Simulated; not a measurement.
Here is a calculation.

input.yaml

```yaml
crystal:
  lattice:
    - [2.7954327564, 0.0, 0.0]
    - [-1.3977163782, 2.4209157816, 0.0]
    - [0.0, 0.0, 4.437367]
  atoms:
    - { symbol: Rh, position: [0.3333333333, 0.6666666667, 0.0] }
    - { symbol: Mo, position: [0.0, 0.0, 0.5] }
kpoints:
  mp_grid: { grid: [11, 11, 6] }
  band_path:
    path:
      - [0.0, 0.0, 0.0]
      - [0.5, 0.0, 0.0]
      - [0.3333333333, 0.3333333333, 0.0]
      - [0.0, 0.0, 0.0]
      - [0.0, 0.0, 0.5]
      - [0.5, 0.0, 0.5]
      - [0.3333333333, 0.3333333333, 0.5]
      - [0.0, 0.0, 0.5]
    npoints: 8
scf:
  occupations: { method: fermi_dirac, width: 0.05 }
hamiltonian:
  xc: lda
  pseudopotentials: { kind: all_electron, lapw: { basis_error: 0.001 } }
output:
  forces: true
  stress: true
  eigenvalues: true
```

Potentials or basis: all-electron LAPW, scalar-relativistic.

Run with:

```console
$ dft run input.yaml --threads 1 --pin off --max-ram 3072MiB --backend cpu --events-out ev --progress --plain --runs-dir out
```

Task: What does it give for the band gap along the path?

Result: None (metal or under the smearing width).

Task: What does it give for the pressure?

Result: -17.6 GPa.

Levels at the corners of the path, in eV from the Fermi level:
| point | band 26 | band 27 | band 28 | band 29 | band 30 | band 31 | band 32 | band 33 |
| --- | --- | --- | --- | --- | --- | --- | --- | --- |
| Γ | -1.83 | -1.41 | -1.41 | -0.53 | -0.53 | 1.35 | 2.44 | 2.44 |
| M | -1.63 | -1.50 | -0.81 | 0.40 | 2.73 | 3.83 | 4.14 | 6.68 |
| K | -2.90 | -1.61 | -0.31 | 1.13 | 1.86 | 1.90 | 6.75 | 6.82 |
| Γ | -1.83 | -1.41 | -1.41 | -0.53 | -0.53 | 1.35 | 2.44 | 2.44 |
| A | -2.71 | -1.92 | -1.92 | -1.57 | 0.50 | 0.50 | 2.35 | 2.35 |
| L | -1.65 | 0.07 | 0.26 | 0.97 | 1.59 | 2.95 | 4.09 | 4.16 |
| H | -2.80 | -1.36 | -0.64 | -0.27 | 1.03 | 2.53 | 7.11 | 9.28 |
| A | -2.71 | -1.92 | -1.92 | -1.57 | 0.50 | 0.50 | 2.35 | 2.35 |

Cost: the LDA band structure behind this (2 atoms in its input) took 1.8 min on one thread of Intel Xeon at 2.5 GHz (Skylake/Cascade Lake), with a peak memory of 0.38 GiB. The host was shared, so the time is rough. The program was a development build.
